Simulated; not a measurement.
**ScAl: energy landscapes**

Aim: for ScAl, strain the cell along the Voigt pattern (0, 0, 0, 0, 0, 1), see how energy and stress answer to the strain pattern (1, -1, 0, 0, 0, 0) and measure how stiffly every Sc atom is held.

Computed with an electronic-structure code (DFT PBEsol, scalar-relativistic, plane waves, PAW, unless a step's input says otherwise).

2 further runs of the same task are left out: 2 set aside as unsound or not needed.

## 1. The structure to begin with

Symmetry: Pm-3m, No. 221, cubic system. Conventional cell: a = 3.344 Å, b = 3.344 Å, c = 3.344 Å, α = 90.00°, β = 90.00°, γ = 90.00°. Around Sc (site symmetry m-3m) lie 8 Al at 2.90 Å. Al (site symmetry m-3m) is surrounded by 8 Sc at 2.90 Å.

Structure file:

```cif
data_structure
_symmetry_space_group_name_H-M 'P 1'
_symmetry_Int_Tables_number 1
_cell_length_a 3.3444
_cell_length_b 3.3444
_cell_length_c 3.3444
_cell_angle_alpha 90.000
_cell_angle_beta 90.000
_cell_angle_gamma 90.000
_cell_volume 37.41
loop_
_atom_site_label
_atom_site_type_symbol
_atom_site_fract_x
_atom_site_fract_y
_atom_site_fract_z
_atom_site_occupancy
Sc1 Sc 0.50000 0.50000 0.50000 1
Al1 Al 0.00000 0.00000 0.00000 1
```

It goes back to an entry of the Materials Project, which need not be the stable form.

It is the result of an earlier relaxation at this level (volume 18.70 Å³/atom; gap on the mesh: none (metal)).

## 2. The undisturbed cell

The input, input.yaml:

```yaml
crystal:
  lattice:
    - [3.3444038939, 0.0, 0.0]
    - [0.0, 3.3444038939, 0.0]
    - [0.0, 0.0, 3.3444038939]
  atoms:
    - { symbol: Sc, position: [0.5, 0.5, 0.5] }
    - { symbol: Al, position: [0.0, 0.0, 0.0] }
basis:
  ecutwfc: 420
kpoints:
  mp_grid: { grid: [18, 18, 18] }
hamiltonian:
  xc: pbesol
scf:
  occupations: { method: gaussian, width: 0.15 }
output:
  forces: true
  stress: true
  eigenvalues: true
```

On the command line:

```
$ dft run input.yaml --threads 1 --pin off --max-ram 2560MiB --backend cpu --events-out ev --progress --plain --runs-dir out
```

The log of the run, shortened:

```text
Warning: RAYON_NUM_THREADS=1 ignored (pool sized by the plan → 1); use --threads N
[...]
Pseudopotentials: kind: paw
Pseudopotential: Sc, paw, valence charge 11, recommended cutoff 420 eV (normal), Sc.paw
Pseudopotential: Al, paw, valence charge 3, recommended cutoff 420 eV (normal), Al.paw
Functional definition: PBEsol
[...]
Crystal: 2 atoms, lattice volume = 37.407 Å³
Basis set: ecut = 420 eV, 739 PW (Γ), exchange–correlation on 48×48×48 points (8 copies of the dense FFT grid, shifted against one another)
Bands: 11, of which v1, the nominal top of the filled ones, is band 7 counted from 1 (6 counted from 0)
Symmetry: 48 space group operations
Space group: Pm-3m (ITA 221), of the structure as read, at distance tolerance 3.3e-5 Å
k-points: 220 of 5832
[...]
SCF iter   1: F=—  HF=-2636.856457 eV  |F-HF|=—  |Δ(HF+E_count)|=         —  Δρ=2.54e-3  dr2=3.36e-3  ethr=1.77e-3  ⟨swp⟩=5.0  Hψ=12797  notcnv=0
[...]
SCF iter   6: F=-2636.854922 eV  HF=-2636.854922 eV  |F-HF|=4.17e-9  |Δ(HF+E_count)|=   1.30e-7  Δρ=3.65e-6  dr2=4.98e-9  ethr=7.14e-10  ⟨swp⟩=4.9  Hψ=10381  notcnv=0
[...]
SCF converged after 6 iterations
Free energy (F): -2636.854922 eV
[...]
E sigma→0 (E₀):  -2636.850548 eV
Entropy (-TS):   -0.008748 eV (-4.374 meV/atom)
Fermi energy:    9.800537 eV
[...]
--- Forces (eV/Å), atoms counted from 1 ---
  atom   1  Sc     0.00000000    -0.00000000    -0.00000000
  atom   2  Al    -0.00000000     0.00000000    -0.00000000
[...]
--- Stress (GPa, compression-positive) ---
        0.039438       0.000000       0.000000
        0.000000       0.039438       0.000000
        0.000000       0.000000       0.039438
  P = ⅓ Tr σ = 0.0394 GPa (0.394 kbar)
--- Band table (eV; the first three rows and the last of 220) ---
  k-point 0: bands = ["-39.3615", "-18.0374", "-18.0374", "-18.0374", "1.2609", "9.0901", "9.0901", "12.5808", "12.5808", "12.5808", "13.6224"]
[...]
```

It took 6.2 s on 1 thread of Intel Xeon Platinum 8259CL at 2.50GHz (Skylake/Cascade Lake), shared host; peak memory 0.43 GiB.

The reference gives a free energy of -2636.8549 eV, pressure 0.04 GPa, largest force 0.000 eV/Å and gap on the mesh none (metal).

## 3. Setting up energy and stress against strain

The cell is strained by ε times the Voigt pattern (0, 0, 0, 0, 0, 1) (xx, yy, zz, yz, xz, xy; engineering shear), with fractional coordinates fixed (clamped ions). The stress on the pattern is the sum of the stress components weighted by it, tension positive.

## 4. ε = -0.1000

Edit input.yaml of step 2 so:

```diff
@@ -2,4 +2,4 @@
   lattice:
-    - [3.3444038939, 0.0, 0.0]
-    - [0.0, 3.3444038939, 0.0]
+    - [3.3444038939, -0.1672201947, 0.0]
+    - [-0.1672201947, 3.3444038939, 0.0]
     - [0.0, 0.0, 3.3444038939]
```

On the command line:

```
$ dft run input.yaml --threads 1 --pin off --max-ram 2560MiB --backend cpu --events-out ev --progress --plain --runs-dir out
```

The log of the run, shortened:

```text
Warning: RAYON_NUM_THREADS=1 ignored (pool sized by the plan → 1); use --threads N
[...]
[... 4 set-up lines as earlier in the session ...]
[...]
Crystal: 2 atoms, lattice volume = 37.314 Å³
Basis set: ecut = 420 eV, 737 PW (Γ), exchange–correlation on 48×48×48 points (8 copies of the dense FFT grid, shifted against one another)
Bands: 11, of which v1, the nominal top of the filled ones, is band 7 counted from 1 (6 counted from 0)
Symmetry: 8 space group operations
Space group: Cmmm (ITA 65), of the structure as read, at distance tolerance 3.3e-5 Å
k-points: 910 of 5832
[...]
SCF iter   1: F=—  HF=-2636.744692 eV  |F-HF|=—  |Δ(HF+E_count)|=         —  Δρ=3.00e-3  dr2=3.43e-3  ethr=1.77e-3  ⟨swp⟩=5.0  Hψ=53020  notcnv=0
[...]
the search or the solves at the SCF's close seem to have found levels that the self-consistency loop had missed (the run counts 1). By its estimate they hold under 1e-12 electrons; where the run keeps them, the occupations were computed again with them
[...]
SCF converged after 6 iterations
Free energy (F): -2636.743192 eV
[...]
E sigma→0 (E₀):  -2636.738040 eV
Entropy (-TS):   -0.010304 eV (-5.152 meV/atom)
Fermi energy:    9.781195 eV
[...]
--- Forces (eV/Å), atoms counted from 1 ---
  atom   1  Sc     0.00000000     0.00000000     0.00000000
  atom   2  Al    -0.00000000     0.00000000     0.00000000
[...]
--- Stress (GPa, compression-positive) ---
        1.175901       9.448271       0.000000
        9.448271       1.175901       0.000000
        0.000000       0.000000       1.149655
  P = ⅓ Tr σ = 1.1672 GPa (11.672 kbar)
--- Band table (eV; the first three rows and the last of 910) ---
  k-point 0: bands = ["-39.3215", "-18.0230", "-17.9968", "-17.9842", "1.2837", "9.0956", "9.1691", "12.3987", "12.4736", "12.7969", "13.5677"]
[...]
```

It took 34 s on 1 thread of Intel Xeon Platinum 8259CL at 2.50GHz (Skylake/Cascade Lake), shared host; peak memory 0.69 GiB.

## 5. At ε = 0.0750

Edit input.yaml of step 4 so:

```diff
@@ -2,4 +2,4 @@
   lattice:
-    - [3.3444038939, -0.1672201947, 0.0]
-    - [-0.1672201947, 3.3444038939, 0.0]
+    - [3.3444038939, 0.125415146, 0.0]
+    - [0.125415146, 3.3444038939, 0.0]
     - [0.0, 0.0, 3.3444038939]
```

On the command line:

```
$ dft run input.yaml --threads 1 --pin off --max-ram 2560MiB --backend cpu --events-out ev --progress --plain --runs-dir out
```

The log of the run, shortened:

```text
Warning: RAYON_NUM_THREADS=1 ignored (pool sized by the plan → 1); use --threads N
[...]
[... 4 set-up lines as earlier in the session ...]
[...]
Crystal: 2 atoms, lattice volume = 37.355 Å³
Basis set: ecut = 420 eV, 737 PW (Γ), exchange–correlation on 48×48×48 points (8 copies of the dense FFT grid, shifted against one another)
Bands: 11, of which v1, the nominal top of the filled ones, is band 7 counted from 1 (6 counted from 0)
[... 2 set-up lines as earlier in the session ...]
k-points: 910 of 5832
[...]
SCF iter   1: F=—  HF=-2636.793391 eV  |F-HF|=—  |Δ(HF+E_count)|=         —  Δρ=2.81e-3  dr2=3.37e-3  ethr=1.77e-3  ⟨swp⟩=5.0  Hψ=53018  notcnv=0
[...]
SCF iter   6: F=-2636.791875 eV  HF=-2636.791875 eV  |F-HF|=1.56e-10  |Δ(HF+E_count)|=   3.34e-8  Δρ=2.15e-6  dr2=9.76e-10  ethr=7.14e-10  ⟨swp⟩=3.4  Hψ=27520  notcnv=0
[...]
SCF converged after 6 iterations
Free energy (F): -2636.791875 eV
[...]
E sigma→0 (E₀):  -2636.787025 eV
Entropy (-TS):   -0.009701 eV (-4.850 meV/atom)
Fermi energy:    9.789969 eV
[...]
--- Forces (eV/Å), atoms counted from 1 ---
  atom   1  Sc     0.00000000     0.00000000     0.00000000
  atom   2  Al    -0.00000000     0.00000000     0.00000000
[...]
--- Stress (GPa, compression-positive) ---
        0.680642      -7.143519       0.000000
       -7.143519       0.680642       0.000000
        0.000000       0.000000       0.661934
  P = ⅓ Tr σ = 0.6744 GPa (6.744 kbar)
--- Band table (eV; the first three rows and the last of 910) ---
  k-point 0: bands = ["-39.3391", "-18.0331", "-18.0147", "-18.0038", "1.2737", "9.0931", "9.1345", "12.4402", "12.5195", "12.7404", "13.5614"]
[...]
```

Wall time 34 s (1 thread of Intel Xeon Platinum 8259CL at 2.50GHz (Skylake/Cascade Lake), shared host); peak memory 0.68 GiB.

## 6. At ε = -0.0500

Edit input.yaml of step 5 so:

```diff
@@ -2,4 +2,4 @@
   lattice:
-    - [3.3444038939, 0.125415146, 0.0]
-    - [0.125415146, 3.3444038939, 0.0]
+    - [3.3444038939, -0.0836100973, 0.0]
+    - [-0.0836100973, 3.3444038939, 0.0]
     - [0.0, 0.0, 3.3444038939]
```

On the command line:

```
$ dft run input.yaml --threads 1 --pin off --max-ram 2560MiB --backend cpu --events-out ev --progress --plain --runs-dir out
```

The log of the run, shortened:

```text
Warning: RAYON_NUM_THREADS=1 ignored (pool sized by the plan → 1); use --threads N
[...]
[... 4 set-up lines as earlier in the session ...]
[...]
Crystal: 2 atoms, lattice volume = 37.384 Å³
Basis set: ecut = 420 eV, 741 PW (Γ), exchange–correlation on 48×48×48 points (8 copies of the dense FFT grid, shifted against one another)
Bands: 11, of which v1, the nominal top of the filled ones, is band 7 counted from 1 (6 counted from 0)
[... 2 set-up lines as earlier in the session ...]
k-points: 910 of 5832
[...]
SCF iter   1: F=—  HF=-2636.828326 eV  |F-HF|=—  |Δ(HF+E_count)|=         —  Δρ=2.66e-3  dr2=3.36e-3  ethr=1.77e-3  ⟨swp⟩=5.0  Hψ=52952  notcnv=0
[...]
SCF iter   6: F=-2636.826828 eV  HF=-2636.826828 eV  |F-HF|=4.63e-10  |Δ(HF+E_count)|=   5.36e-8  Δρ=2.16e-6  dr2=1.10e-9  ethr=7.14e-10  ⟨swp⟩=4.3  Hψ=35213  notcnv=0
[...]
SCF converged after 6 iterations
Free energy (F): -2636.826828 eV
[...]
E sigma→0 (E₀):  -2636.822222 eV
Entropy (-TS):   -0.009212 eV (-4.606 meV/atom)
Fermi energy:    9.796042 eV
[...]
--- Forces (eV/Å), atoms counted from 1 ---
  atom   1  Sc     0.00000000    -0.00000000    -0.00000000
  atom   2  Al     0.00000000     0.00000000     0.00000000
[...]
--- Stress (GPa, compression-positive) ---
        0.324762       4.794572       0.000000
        4.794572       0.324762       0.000000
        0.000000       0.000000       0.314647
  P = ⅓ Tr σ = 0.3214 GPa (3.214 kbar)
--- Band table (eV; the first three rows and the last of 910) ---
  k-point 0: bands = ["-39.3515", "-18.0388", "-18.0273", "-18.0191", "1.2666", "9.0914", "9.1099", "12.4846", "12.5532", "12.6854", "13.5688"]
[...]
```

Run time: 26 s. Hardware: 1 thread of Intel Xeon Platinum 8259CL at 2.50GHz (Skylake/Cascade Lake), shared host; peak memory 0.68 GiB.

## 7. Results of the scan

Collected from the runs (energy zero: the undisturbed cell):

```
      ε  ΔE (meV/atom)  stress on the pattern (GPa)  pressure (GPa)
-0.1000           55.9                        -9.45             1.2
-0.0500           14.0                        -4.79             0.3
 0.0000            0.0                         0.00             0.0
 0.0750           31.5                         7.14             0.7
```

## 8. Setting up a strain scan

The cell is strained by ε times the Voigt pattern (1, -1, 0, 0, 0, 0) (xx, yy, zz, yz, xz, xy; engineering shear), with fractional coordinates fixed (clamped ions). The stress on the pattern is the sum of the stress components weighted by it, tension positive.

## 9. ε = -0.0200

Edit input.yaml of step 6 so:

```diff
@@ -2,4 +2,4 @@
   lattice:
-    - [3.3444038939, -0.0836100973, 0.0]
-    - [-0.0836100973, 3.3444038939, 0.0]
+    - [3.277515816, 0.0, 0.0]
+    - [0.0, 3.4112919718, 0.0]
     - [0.0, 0.0, 3.3444038939]
```

On the command line:

```
$ dft run input.yaml --threads 1 --pin off --max-ram 2560MiB --backend cpu --events-out ev --progress --plain --runs-dir out
```

The log of the run, shortened:

```text
Warning: RAYON_NUM_THREADS=1 ignored (pool sized by the plan → 1); use --threads N
[...]
[... 4 set-up lines as earlier in the session ...]
[...]
Crystal: 2 atoms, lattice volume = 37.392 Å³
Basis set: ecut = 420 eV, 739 PW (Γ), exchange–correlation on 48×48×48 points (8 copies of the dense FFT grid, shifted against one another)
Bands: 11, of which v1, the nominal top of the filled ones, is band 7 counted from 1 (6 counted from 0)
[... 1 set-up line as earlier in the session ...]
Space group: Pmmm (ITA 47), of the structure as read, at distance tolerance 3.3e-5 Å
k-points: 1000 of 5832
[...]
SCF iter   1: F=—  HF=-2636.854110 eV  |F-HF|=—  |Δ(HF+E_count)|=         —  Δρ=2.57e-3  dr2=3.37e-3  ethr=1.77e-3  ⟨swp⟩=5.0  Hψ=58161  notcnv=0
[...]
SCF iter   6: F=-2636.852573 eV  HF=-2636.852573 eV  |F-HF|=3.46e-9  |Δ(HF+E_count)|=   8.35e-8  Δρ=3.52e-6  dr2=4.79e-9  ethr=7.14e-10  ⟨swp⟩=4.8  Hψ=44108  notcnv=0
[...]
SCF converged after 6 iterations
Free energy (F): -2636.852573 eV
[...]
E sigma→0 (E₀):  -2636.848175 eV
Entropy (-TS):   -0.008796 eV (-4.398 meV/atom)
Fermi energy:    9.802770 eV
[...]
--- Forces (eV/Å), atoms counted from 1 ---
  atom   1  Sc     0.00000000    -0.00000000     0.00000000
  atom   2  Al     0.00000000     0.00000000     0.00000000
[...]
--- Stress (GPa, compression-positive) ---
        0.660599       0.000000       0.000000
        0.000000      -0.354694       0.000000
        0.000000       0.000000       0.002532
  P = ⅓ Tr σ = 0.1028 GPa (1.028 kbar)
--- Band table (eV; the first three rows and the last of 1000) ---
  k-point 0: bands = ["-39.3557", "-18.0552", "-18.0311", "-18.0056", "1.2627", "9.0455", "9.1365", "12.4823", "12.5956", "12.6944", "13.1631"]
[...]
```

Wall time 32 s (1 thread of Intel Xeon Platinum 8259CL at 2.50GHz (Skylake/Cascade Lake), shared host); peak memory 0.7 GiB.

## 10. ε = 0.0150

Edit input.yaml of step 9 so:

```diff
@@ -2,4 +2,4 @@
   lattice:
-    - [3.277515816, 0.0, 0.0]
-    - [0.0, 3.4112919718, 0.0]
+    - [3.3945699523, 0.0, 0.0]
+    - [0.0, 3.2942378355, 0.0]
     - [0.0, 0.0, 3.3444038939]
```

On the command line:

```
$ dft run input.yaml --threads 1 --pin off --max-ram 2560MiB --backend cpu --events-out ev --progress --plain --runs-dir out
```

The log of the run, shortened:

```text
Warning: RAYON_NUM_THREADS=1 ignored (pool sized by the plan → 1); use --threads N
[...]
[... 4 set-up lines as earlier in the session ...]
[...]
Crystal: 2 atoms, lattice volume = 37.399 Å³
Basis set: ecut = 420 eV, 739 PW (Γ), exchange–correlation on 48×48×48 points (8 copies of the dense FFT grid, shifted against one another)
Bands: 11, of which v1, the nominal top of the filled ones, is band 7 counted from 1 (6 counted from 0)
[... 2 set-up lines as earlier in the session ...]
k-points: 1000 of 5832
[...]
SCF iter   1: F=—  HF=-2636.855130 eV  |F-HF|=—  |Δ(HF+E_count)|=         —  Δρ=2.56e-3  dr2=3.36e-3  ethr=1.77e-3  ⟨swp⟩=5.0  Hψ=58192  notcnv=0
[...]
SCF iter   6: F=-2636.853611 eV  HF=-2636.853611 eV  |F-HF|=3.53e-9  |Δ(HF+E_count)|=   9.66e-8  Δρ=3.46e-6  dr2=4.64e-9  ethr=7.14e-10  ⟨swp⟩=4.9  Hψ=45865  notcnv=0
[...]
SCF converged after 6 iterations
Free energy (F): -2636.853611 eV
[...]
E sigma→0 (E₀):  -2636.849234 eV
Entropy (-TS):   -0.008755 eV (-4.377 meV/atom)
Fermi energy:    9.801961 eV
[...]
--- Forces (eV/Å), atoms counted from 1 ---
  atom   1  Sc     0.00000000     0.00000000     0.00000000
  atom   2  Al    -0.00000000     0.00000000     0.00000000
[...]
--- Stress (GPa, compression-positive) ---
       -0.274757       0.000000       0.000000
        0.000000       0.479700       0.000000
        0.000000       0.000000       0.020238
  P = ⅓ Tr σ = 0.0751 GPa (0.751 kbar)
--- Band table (eV; the first three rows and the last of 1000) ---
  k-point 0: bands = ["-39.3583", "-18.0520", "-18.0338", "-18.0149", "1.2619", "9.0564", "9.1248", "12.5056", "12.5891", "12.6646", "13.2746"]
[...]
```

Wall time 28 s (1 thread of Intel Xeon Platinum 8259CL at 2.50GHz (Skylake/Cascade Lake), shared host); peak memory 0.7 GiB.

## 11. At ε = -0.0100

Edit input.yaml of step 10 so:

```diff
@@ -2,4 +2,4 @@
   lattice:
-    - [3.3945699523, 0.0, 0.0]
-    - [0.0, 3.2942378355, 0.0]
+    - [3.310959855, 0.0, 0.0]
+    - [0.0, 3.3778479328, 0.0]
     - [0.0, 0.0, 3.3444038939]
```

On the command line:

```
$ dft run input.yaml --threads 1 --pin off --max-ram 2560MiB --backend cpu --events-out ev --progress --plain --runs-dir out
```

The log of the run, shortened:

```text
Warning: RAYON_NUM_THREADS=1 ignored (pool sized by the plan → 1); use --threads N
[...]
[... 4 set-up lines as earlier in the session ...]
[...]
Crystal: 2 atoms, lattice volume = 37.404 Å³
Basis set: ecut = 420 eV, 739 PW (Γ), exchange–correlation on 48×48×48 points (8 copies of the dense FFT grid, shifted against one another)
Bands: 11, of which v1, the nominal top of the filled ones, is band 7 counted from 1 (6 counted from 0)
[... 2 set-up lines as earlier in the session ...]
k-points: 1000 of 5832
[...]
SCF iter   1: F=—  HF=-2636.855853 eV  |F-HF|=—  |Δ(HF+E_count)|=         —  Δρ=2.55e-3  dr2=3.36e-3  ethr=1.77e-3  ⟨swp⟩=5.0  Hψ=58116  notcnv=0
[...]
SCF iter   6: F=-2636.854344 eV  HF=-2636.854344 eV  |F-HF|=3.69e-9  |Δ(HF+E_count)|=   1.01e-7  Δρ=3.50e-6  dr2=4.71e-9  ethr=7.14e-10  ⟨swp⟩=4.9  Hψ=46135  notcnv=0
[...]
SCF converged after 6 iterations
Free energy (F): -2636.854344 eV
[...]
E sigma→0 (E₀):  -2636.849974 eV
Entropy (-TS):   -0.008742 eV (-4.371 meV/atom)
Fermi energy:    9.801225 eV
[...]
--- Forces (eV/Å), atoms counted from 1 ---
  atom   1  Sc     0.00000000     0.00000000     0.00000000
  atom   2  Al    -0.00000000     0.00000000     0.00000000
[...]
--- Stress (GPa, compression-positive) ---
        0.315827       0.000000       0.000000
        0.000000      -0.181444       0.000000
        0.000000       0.000000       0.031420
  P = ⅓ Tr σ = 0.0553 GPa (0.553 kbar)
--- Band table (eV; the first three rows and the last of 1000) ---
  k-point 0: bands = ["-39.3601", "-18.0480", "-18.0358", "-18.0233", "1.2613", "9.0675", "9.1131", "12.5297", "12.5845", "12.6357", "13.3883"]
[...]
```

Run time: 30 s. Hardware: 1 thread of Intel Xeon Platinum 8259CL at 2.50GHz (Skylake/Cascade Lake), shared host; peak memory 0.7 GiB.

## 12. Results of the scan

All points in order; energies are free energies above the reference cell:

```
      ε  ΔE (meV/atom)  stress on the pattern (GPa)  pressure (GPa)
-0.0200            1.2                        -1.02             0.1
-0.0100            0.3                        -0.50             0.1
 0.0000            0.0                         0.00             0.0
 0.0150            0.7                         0.75             0.1
```

## 13. Setting up shifting one sublattice

Every Sc atom is moved by x along the Cartesian unit vector (-0.577, -0.577, -0.577); the cell and all other atoms stay fixed. Forces below are components along that vector, summed over the moved atoms.

## 14. x = -0.500 Å

The input, input.yaml:

```yaml
crystal:
  lattice:
    - [3.3444038939, 0.0, 0.0]
    - [0.0, 3.3444038939, 0.0]
    - [0.0, 0.0, 3.3444038939]
  atoms:
    - { symbol: Sc, position: [0.5863158709, 0.5863158709, 0.5863158709] }
    - { symbol: Al, position: [0.0, 0.0, 0.0] }
basis:
  ecutwfc: 420
kpoints:
  mp_grid: { grid: [18, 18, 18] }
hamiltonian:
  xc: pbesol
scf:
  occupations: { method: gaussian, width: 0.15 }
output:
  forces: true
  stress: true
  eigenvalues: true
```

On the command line:

```
$ dft run input.yaml --threads 1 --pin off --max-ram 2560MiB --backend cpu --events-out ev --progress --plain --runs-dir out
```

The log of the run, shortened:

```text
Warning: RAYON_NUM_THREADS=1 ignored (pool sized by the plan → 1); use --threads N
[...]
[... 4 set-up lines as earlier in the session ...]
[...]
Crystal: 2 atoms, lattice volume = 37.407 Å³
Basis set: ecut = 420 eV, 739 PW (Γ), exchange–correlation on 48×48×48 points (8 copies of the dense FFT grid, shifted against one another)
Bands: 11, of which v1, the nominal top of the filled ones, is band 7 counted from 1 (6 counted from 0)
Symmetry: 6 space group operations
Space group: R3m (ITA 160), of the structure as read, at distance tolerance 3.3e-5 Å
k-points: 580 of 5832 (time reversal used)
[...]
SCF iter   1: F=—  HF=-2636.102861 eV  |F-HF|=—  |Δ(HF+E_count)|=         —  Δρ=2.83e-3  dr2=3.27e-3  ethr=1.77e-3  ⟨swp⟩=5.0  Hψ=34047  notcnv=0
[...]
SCF iter   6: F=-2636.101732 eV  HF=-2636.101732 eV  |F-HF|=5.86e-8  |Δ(HF+E_count)|=   7.74e-7  Δρ=1.29e-5  dr2=7.94e-8  ethr=7.14e-10  ⟨swp⟩=2.3  Hψ=22965  notcnv=0
[...]
SCF converged after 6 iterations
Free energy (F): -2636.101732 eV
[...]
E sigma→0 (E₀):  -2636.097303 eV
Entropy (-TS):   -0.008857 eV (-4.429 meV/atom)
Fermi energy:    9.658675 eV
[...]
--- Forces (eV/Å), atoms counted from 1 ---
  atom   1  Sc    -1.97677578    -1.97677578    -1.97677578
  atom   2  Al     1.97676242     1.97676242     1.97676242
[...]
--- Stress (GPa, compression-positive) ---
        7.367990       5.700719       5.700719
        5.700719       7.367990       5.700719
        5.700719       5.700719       7.367990
  P = ⅓ Tr σ = 7.3680 GPa (73.680 kbar)
--- Band table (eV; the first three rows and the last of 580) ---
  k-point 0: bands = ["-39.3017", "-18.0563", "-17.9786", "-17.9786", "1.3063", "8.8457", "8.8457", "11.9898", "12.5363", "12.5363", "14.0241"]
[...]
```

Run time: 34 s. Hardware: 1 thread of Intel Xeon Platinum 8259CL at 2.50GHz (Skylake/Cascade Lake), shared host; peak memory 0.64 GiB.

[end of part 1 of 2]
